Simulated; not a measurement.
**CO on a TiAl(101) slab cut from the P4/mmm phase: a line through a two-coordinate scan**

How does the energy of CO on a TiAl(101) slab cut from the P4/mmm phase (12 atoms of substrate and one adsorbate in a 2 × 1 cell) vary with position of C13 along the second surface vector, from above Al11, at position of C13 along the first surface vector, from above Al11 = 0.333?

Computed with an electronic-structure code (DFT PBE, scalar-relativistic, plane waves, PAW, unless a step's input says otherwise).

5 further runs of the same task are left out: 1 that didn't finish, 4 set aside as unsound or not needed.

**1. Starting point**

Symmetry: P1, No. 1, triclinic system. The conventional cell has a = 4.958 Å, b = 5.644 Å, c = 21.337 Å, α = 90.00°, β = 90.00°, γ = 90.00°. Ti (site symmetry 1) has 3 Ti at 2.78 to 2.82 Å and 6 Al at 2.84 to 2.85 Å as nearest neighbours. Around Al (site symmetry 1) lie 3 Al at 2.77 to 2.82 Å and 6 Ti at 2.85 to 2.86 Å. Ti (site symmetry 1) has 4 Ti at 2.74 to 2.82 Å and 8 Al at 2.84 to 2.91 Å as nearest neighbours. Around Al (site symmetry 1) lie 4 Al at 2.77 to 2.87 Å and 8 Ti at 2.80 to 2.86 Å. Only part of the 14 independent sites is listed.

Coordinates:

```
CELL_PARAMETERS angstrom
5.64418 0.00000 0.00000
0.00000 4.95825 0.00000
0.00000 0.00000 21.33732
ATOMIC_POSITIONS crystal
Ti 0.00000 0.32396 0.18747
Ti 0.50000 0.32396 0.18747
Al 0.25000 0.82396 0.18747
Al 0.75000 0.82396 0.18747
Ti 0.00000 0.63771 0.29552
Ti 0.50000 0.63771 0.29552
Al 0.25000 0.14022 0.29455
Al 0.75000 0.14022 0.29455
Ti 0.00000 0.95957 0.39980
Ti 0.50000 0.95957 0.39980
Al 0.25000 0.45661 0.40714
Al 0.75000 0.45661 0.40714
C 0.41667 0.45661 0.48938
O 0.41667 0.45661 0.54328
```

This is the geometry of the first run shown, built on a cell relaxed beforehand with the same method.

**2. Plan of the line**

Atoms count from 1 in the order of the input.

CO is moved over the surface cell; relaxed at each place: the height of the adsorbate's atoms; substrate rigid; the origin of the map has the adsorbate above Al11.

First coordinate, position of C13 along the first surface vector, from above Al11: 6 values from 0.000 to 0.833, periodic. Second coordinate, position of C13 along the second surface vector, from above Al11: 6 values from 0.000 to 0.833, periodic.

Relaxed at each point: the height of the adsorbate's atoms; substrate rigid. Points are written as (first, second).

The two vectors of the plane (Å): (2.822, 0.000, 0.000); (0.000, 4.958, 0.000).

**3. Point (2/6, 0/6) of the map's two axes**

input.yaml reads:

```yaml
crystal:
  lattice:
    - [5.6441828185, 0.0, 0.0]
    - [0.0, 4.9582470464, 0.0]
    - [0.0, 0.0, 21.3373158495]
  atoms:
    - { symbol: Ti, position: [0.0, 0.3239558521, 0.1874650039] }
    - { symbol: Ti, position: [0.5, 0.3239558521, 0.1874650039] }
    - { symbol: Al, position: [0.25, 0.8239558521, 0.1874650039] }
    - { symbol: Al, position: [0.75, 0.8239558521, 0.1874650039] }
    - { symbol: Ti, position: [0.0, 0.6377058009, 0.2955249637] }
    - { symbol: Ti, position: [0.5, 0.6377058009, 0.2955249637] }
    - { symbol: Al, position: [0.25, 0.140217807, 0.2945495963] }
    - { symbol: Al, position: [0.75, 0.140217807, 0.2945495963] }
    - { symbol: Ti, position: [0.0, 0.9595688062, 0.3998010289] }
    - { symbol: Ti, position: [0.5, 0.9595688062, 0.3998010289] }
    - { symbol: Al, position: [0.25, 0.4566105095, 0.407141925] }
    - { symbol: Al, position: [0.75, 0.4566105095, 0.407141925] }
    - { symbol: C, position: [0.4166666667, 0.4566105095, 0.4893792219] }
    - { symbol: O, position: [0.4166666667, 0.4566105095, 0.5432754105] }
basis:
  ecutwfc: 420
kpoints:
  mp_grid: { grid: [5, 6, 1] }
hamiltonian:
  xc: pbe
scf:
  occupations: { method: gaussian, width: 0.1 }
output:
  forces: true
  eigenvalues: true
relax:
  adjacent_minimum: "off"
  f_tol: 0.025
  max_steps: 16
  constraints:
    - { sites: [0, 1, 2, 3, 4, 5, 6, 7, 8, 9, 10, 11] }
    - { sites: [12, 13], fix: xy }
efield:
  axis: 3
  dipole_correction: true
  ramp_width: 0.04
```

The run is started by

```bash
$ dft run input.yaml --threads 4 --pin off --max-ram 12288MiB --backend cpu --events-out ev --progress --plain --runs-dir out
```

The program printed:

```text
Warning: RAYON_NUM_THREADS=4 ignored (pool sized by the plan → 4); use --threads N
Engine: dft, aarch64-unknown-linux-gnu
Pseudopotentials: kind: paw
Pseudopotential: Ti, paw, valence charge 12, recommended cutoff 420 eV (normal), Ti.paw
Pseudopotential: Al, paw, valence charge 3, recommended cutoff 420 eV (normal), Al.paw
Pseudopotential: C, paw, valence charge 4, recommended cutoff 420 eV (normal), C.paw
Pseudopotential: O, paw, valence charge 6, recommended cutoff 420 eV (normal), O.paw
Functional definition: PBE
  parameter kappa = 0.804
  parameter beta = 0.06672455060314922
  exchange = pbe_x(kappa = kappa, mu = beta*pi^2/3)
  correlation = pbe_c(beta = beta)
Crystal: 14 atoms, lattice volume = 597.130 Å³
Basis set: ecut = 420 eV, 11749 PW (Γ), exchange–correlation on 80×72×288 points (8 copies of the dense FFT grid, shifted against one another)
Bands: 64, of which v1, the nominal top of the filled ones, is band 50 counted from 1 (49 counted from 0)
Symmetry: 1 space group operations
Space group: P1 (ITA 1), of the structure as read, at distance tolerance 8.4e-5 Å
k-points: 16 of 30 (time reversal used)
Non-local potential: Ti, projectors of the file, l = 0: 3, l = 1: 2, l = 2: 3, l = 3: 1
Non-local potential: Al, projectors of the file, l = 0: 2, l = 1: 2, l = 2: 1
Non-local potential: C, projectors of the file, l = 0: 2, l = 1: 2, l = 2: 1
Non-local potential: O, projectors of the file, l = 0: 2, l = 1: 2, l = 2: 1
PAW form: soft (Blöchl's): semilocal exchange-correlation on the pseudo side does not see the compensation charge
PAW one-centre angular grid: Ti, 590 points (default); XC on 64 Gauss nodes
PAW one-centre angular grid: Al, 110 points (default); XC on 64 Gauss nodes
PAW one-centre angular grid: C, 110 points (default); XC on 64 Gauss nodes
PAW one-centre angular grid: O, 110 points (default); XC on 64 Gauss nodes
Initial density: superposition of atomic densities (neutral atoms: chi_scale 0, normalization atom), corrected by the library's trained network
Initial wavefunctions: pseudopotential atomic-orbital guess
Functional: x = pbe(κ = 0.804, μ = 0.2195149727645171), c = pbe(β = 0.06672455060314922)
SCF iter   1: F=—  HF=-19038.737881 eV  |F-HF|=—  |Δ(HF+E_count)|=         —  Δρ=6.14e-3  dr2=1.55e0  ethr=1.77e-3  p=-0.135 e·Å  D=-4.10e-2 V/Å  ΔV_dip=0.87 eV  dr2_dipole=4.18e-1  V_vac-E_F(+/−)=5.24/4.36 eV  ⟨swp⟩=7.6  Hψ=4959  notcnv=0
efield: sawtooth ramp at fractional position 0.8454 (placed from the atoms, in the widest stretch of the axis that holds none; the zero of the levels goes with the place), width 0.0400; the density the first Hamiltonian is built on has a dipole p = -0.135 e·Å; the dipole correction subtracts the counter field D = -4.10e-2 V/Å, which shifts the + side's vacuum level by +0.87 eV against the − side's; the planar-averaged density in the ramp window peaks in size at 2.0e-5 e/Å³
preconditioner: auto → LDOS  [metal: Δε(μ)=0.017 eV  Ē_g=4.311 eV  σ=0.100 eV  W_gap=0.10  n_scr=84 (ndim 8)  ℏωp=10.7 eV  f_vac=0.545  D(μ)=13.82/eV (n_scr^D=84)  β→1.0]
SCF iter   2: F=—  HF=-19038.714469 eV  |F-HF|=—  |Δ(HF+E_count)|=   2.34e-2  Δρ=2.32e-3  dr2=1.16e-1  ethr=1.55e-3  p=-0.113 e·Å  D=-3.41e-2 V/Å  ΔV_dip=0.73 eV  dr2_dipole=2.24e-2  V_vac-E_F(+/−)=4.91/4.18 eV  ⟨swp⟩=1.2  Hψ=1190  notcnv=0
SCF iter   3: F=—  HF=-19038.713168 eV  |F-HF|=—  |Δ(HF+E_count)|=   1.30e-3  Δρ=7.76e-4  dr2=1.11e-2  ethr=1.16e-4  p=-0.116 e·Å  D=-3.52e-2 V/Å  ΔV_dip=0.75 eV  dr2_dipole=1.65e-3  V_vac-E_F(+/−)=4.95/4.20 eV  ⟨swp⟩=1.9  Hψ=1131  notcnv=0  defer=30
SCF iter   4: F=—  HF=-19038.713081 eV  |F-HF|=—  |Δ(HF+E_count)|=   8.70e-5  Δρ=1.88e-4  dr2=1.63e-4  ethr=1.11e-5  p=-0.115 e·Å  D=-3.47e-2 V/Å  ΔV_dip=0.74 eV  dr2_dipole=2.72e-6  V_vac-E_F(+/−)=4.93/4.19 eV  ⟨swp⟩=1.9  Hψ=1337  notcnv=0  defer=21
SCF iter   5: F=—  HF=-19038.713261 eV  |F-HF|=—  |Δ(HF+E_count)|=   1.80e-4  Δρ=9.49e-5  dr2=5.67e-5  ethr=1.63e-7  p=-0.114 e·Å  D=-3.46e-2 V/Å  ΔV_dip=0.74 eV  dr2_dipole=4.97e-6  V_vac-E_F(+/−)=4.93/4.19 eV  ⟨swp⟩=3.1  Hψ=1751  notcnv=0  defer=13
SCF iter   6: F=-19038.713311 eV  HF=-19038.713302 eV  |F-HF|=8.52e-6  |Δ(HF+E_count)|=   4.09e-5  Δρ=3.91e-5  dr2=7.15e-6  ethr=1.56e-8  p=-0.114 e·Å  D=-3.45e-2 V/Å  ΔV_dip=0.74 eV  dr2_dipole=2.61e-7  V_vac-E_F(+/−)=4.93/4.19 eV  ⟨swp⟩=13.2  Hψ=5333  notcnv=0
SCF 1 converged in 6 iterations: F = -19038.713311 eV  dr2 = 7.15e-6
relax step   1: F+E_penalty+E_count = -19038.71331059 eV  Δ(F+E_penalty+E_count) = +0.000e0 eV  max|allowed force component| = 2.185e0 eV/Å  Δτ_max = 0.0000 Å  (6 SCF iters, dr2 threshold 1.56e-5 eV, accepted)
[... 10 lines left out ...]
relax step   2: F+E_penalty+E_count = -19038.73687301 eV  Δ(F+E_penalty+E_count) = -2.356e-2 eV  max|allowed force component| = 3.797e-1 eV/Å  Δτ_max = 0.0248 Å  (4 SCF iters, dr2 threshold 1.00e-4 eV, accepted)
[... 8 lines left out ...]
relax step   3: F+E_penalty+E_count = -19038.73762363 eV  Δ(F+E_penalty+E_count) = -7.506e-4 eV  max|allowed force component| = 5.967e-2 eV/Å  Δτ_max = 0.0019 Å  (4 SCF iters, dr2 threshold 9.01e-6 eV, accepted)
[... 8 lines left out ...]
relax step   4: F+E_penalty+E_count = -19038.73769243 eV  Δ(F+E_penalty+E_count) = -6.880e-5 eV  max|allowed force component| = 8.502e-3 eV/Å  Δτ_max = 0.0028 Å  (5 SCF iters, accepted)
SCF converged after 5 iterations
Free energy (F): -19038.737692 eV
Harris-Foulkes:  -19038.737692 eV  (|F-HF|=3.54e-8)
Internal energy: -19038.660489 eV  (E = F + TS)
E sigma→0 (E₀):  -19038.699091 eV
Entropy (-TS):   -0.077204 eV (-5.515 meV/atom)
Fermi energy:    0.902771 eV
Dipole field:    D = -0.041203 V/Å  (p = -0.135967 e·Å, saw-weighted, corrected)
Work function:   Φ+ = 5.0690 eV   Φ− = 4.1898 eV
Levels:          The Fermi level and band energies are counted from a zero that moves with the ramp; work functions are not
--- Per-component energies (eV) ---
  E_band       = -1985.672415
  E_kinetic    = 2024.795529
  E_local      = -52602.375275  (includes V_loc(G=0)·N_el)
  E_nonlocal   = 194.501261
  E_hartree    = 25271.683868
  E_xc         = -937.021834
  E_vxc        = -1047.956359  (∫ρ·V_xc dr)
  E_paw        = -9350.143111  (= ΣΔE_a)
  E_vpaw       = -1093.783306  (= ΣTr[D̂ρ^β])
  E_aug_tail   = 0.003185  (compensation charges beyond the density's cutoff)
  E_efield     = 0.002801  (sawtooth field / dipole correction)
  E_vefield    = -4.206194  (∫n·V_field dr)
  E_ewald      = 16359.893089
  E_smearing   = -0.077204  (= −TS)
  E_closure    = 0.000000  (closes the sum)
  Σ components = -19038.737692   (vs F -19038.737692, Δ=0.00e0)
--- Forces (eV/Å), atoms counted from 1 ---
  atom   1  Ti    -0.03801183     0.03440727     0.32312536
  atom   2  Ti     0.04296984    -0.04203105     0.32040937
  atom   3  Al     0.01177819     0.04635370    -0.29875478
  atom   4  Al     0.00546250     0.04447500    -0.33110639
  atom   5  Ti     0.04427718    -0.02030963     0.06290519
  atom   6  Ti    -0.04433269    -0.11377416     0.36659743
  atom   7  Al    -0.01689965    -0.09361162    -0.08852134
  atom   8  Al     0.06885262    -0.04803080    -0.01030359
  atom   9  Ti    -0.20166449     0.05567523    -0.24490705
  atom  10  Ti     0.07771389    -0.02382170     0.30699874
  atom  11  Al    -0.20416718     0.07933520    -0.43271389
  atom  12  Al     0.11379446    -0.01150244     0.03865385
  atom  13  C     -0.19215971     0.19479514    -0.00850194
  atom  14  O      0.33239642    -0.10195491    -0.00396674
  max |Σ_I F_I| component: 8.58e-5 eV/Å
--- Band table (eV; the first three rows and the last of 16) ---
  k-point 0: bands = ["-55.9937", "-55.9365", "-55.8811", "-55.8177", "-55.5873", "-55.5190", "-32.4358", "-32.3804", "-32.3248", "-32.3233", "-32.2801", "-32.2584", "-32.2405", "-32.2170", "-32.1737", "-32.1151", "-32.0295", "-32.0015", "-31.9269", "-31.8680", "-31.7844", "-31.7317", "-31.6834", "-31.5629", "-22.5360", "-9.0408", "-7.5069", "-6.5597", "-5.6956", "-5.5136", "-5.2924", "-3.8187", "-3.3687", "-2.9788", "-2.4383", "-1.6867", "-1.4269", "-1.2942", "-1.2710", "-1.1929", "-0.8563", "-0.7641", "-0.6945", "-0.5820", "-0.2090", "0.0628", "0.2195", "0.3509", "0.4702", "0.6336", "0.9235", "1.0429", "1.4659", "1.7819", "1.9104", "2.0858", "2.1263", "2.3392", "2.5740", "2.6698", "2.7585", "2.7773", "2.9277", "2.9897"]
[... 3 lines left out ...]
--- Relaxed structure (4 steps of the walk, 4 accepted, 0 SCFs on fresh bases) ---
  F+E_penalty+E_count = -19038.73769243 eV   max|allowed force component| = 8.502e-3 eV/Å
  atoms:
    - { symbol: Ti, position: [0.0, 0.32395585210000005, 0.18746500390000004] }
    - { symbol: Ti, position: [0.5, 0.32395585210000005, 0.18746500390000004] }
    - { symbol: Al, position: [0.25, 0.8239558521000001, 0.18746500390000004] }
    - { symbol: Al, position: [0.7500000000000001, 0.8239558521000001, 0.18746500390000004] }
    - { symbol: Ti, position: [0.0, 0.6377058009000002, 0.29552496370000003] }
    - { symbol: Ti, position: [0.5, 0.6377058009000002, 0.29552496370000003] }
    - { symbol: Al, position: [0.25, 0.14021780700000006, 0.29454959630000005] }
    - { symbol: Al, position: [0.7500000000000001, 0.14021780700000006, 0.29454959630000005] }
    - { symbol: Ti, position: [0.0, 0.9595688062000002, 0.39980102890000013] }
    - { symbol: Ti, position: [0.5, 0.9595688062000002, 0.39980102890000013] }
    - { symbol: Al, position: [0.25, 0.4566105095000001, 0.4071419250000001] }
    - { symbol: Al, position: [0.7500000000000001, 0.4566105095000001, 0.4071419250000001] }
    - { symbol: C, position: [0.4166666667, 0.4566105095000001, 0.48945532369235034] }
    - { symbol: O, position: [0.4166666667, 0.4566105095000001, 0.5444228794461715] }
```

Run time: 69 s. Hardware: 4 threads of Arm Neoverse V1, shared host; peak memory 1.4 GiB.

The steps of the relaxation:

```csv
step,E - E(step 1) (eV/cell),largest force component (eV/Å)
1,0.0000,2.1855
2,-0.0236,0.3797
3,-0.0243,0.0597
4,-0.0244,0.0085
```

Step 1 is the start.

A dipole layer in the vacuum cancels the field that periodic copies would set up if the slab's two faces differ.

Atoms 1, 2, 3, 4, 5, 6, 7, 8, 9, 10, 11, 12 (counted from 1; the input counts from 0) are held at their places.

From the log: work function 5.07 eV (top face), 4.19 eV (bottom face); dipole along +c -0.136 e·Å per cell.

(Part 1 of 4 ends here.)
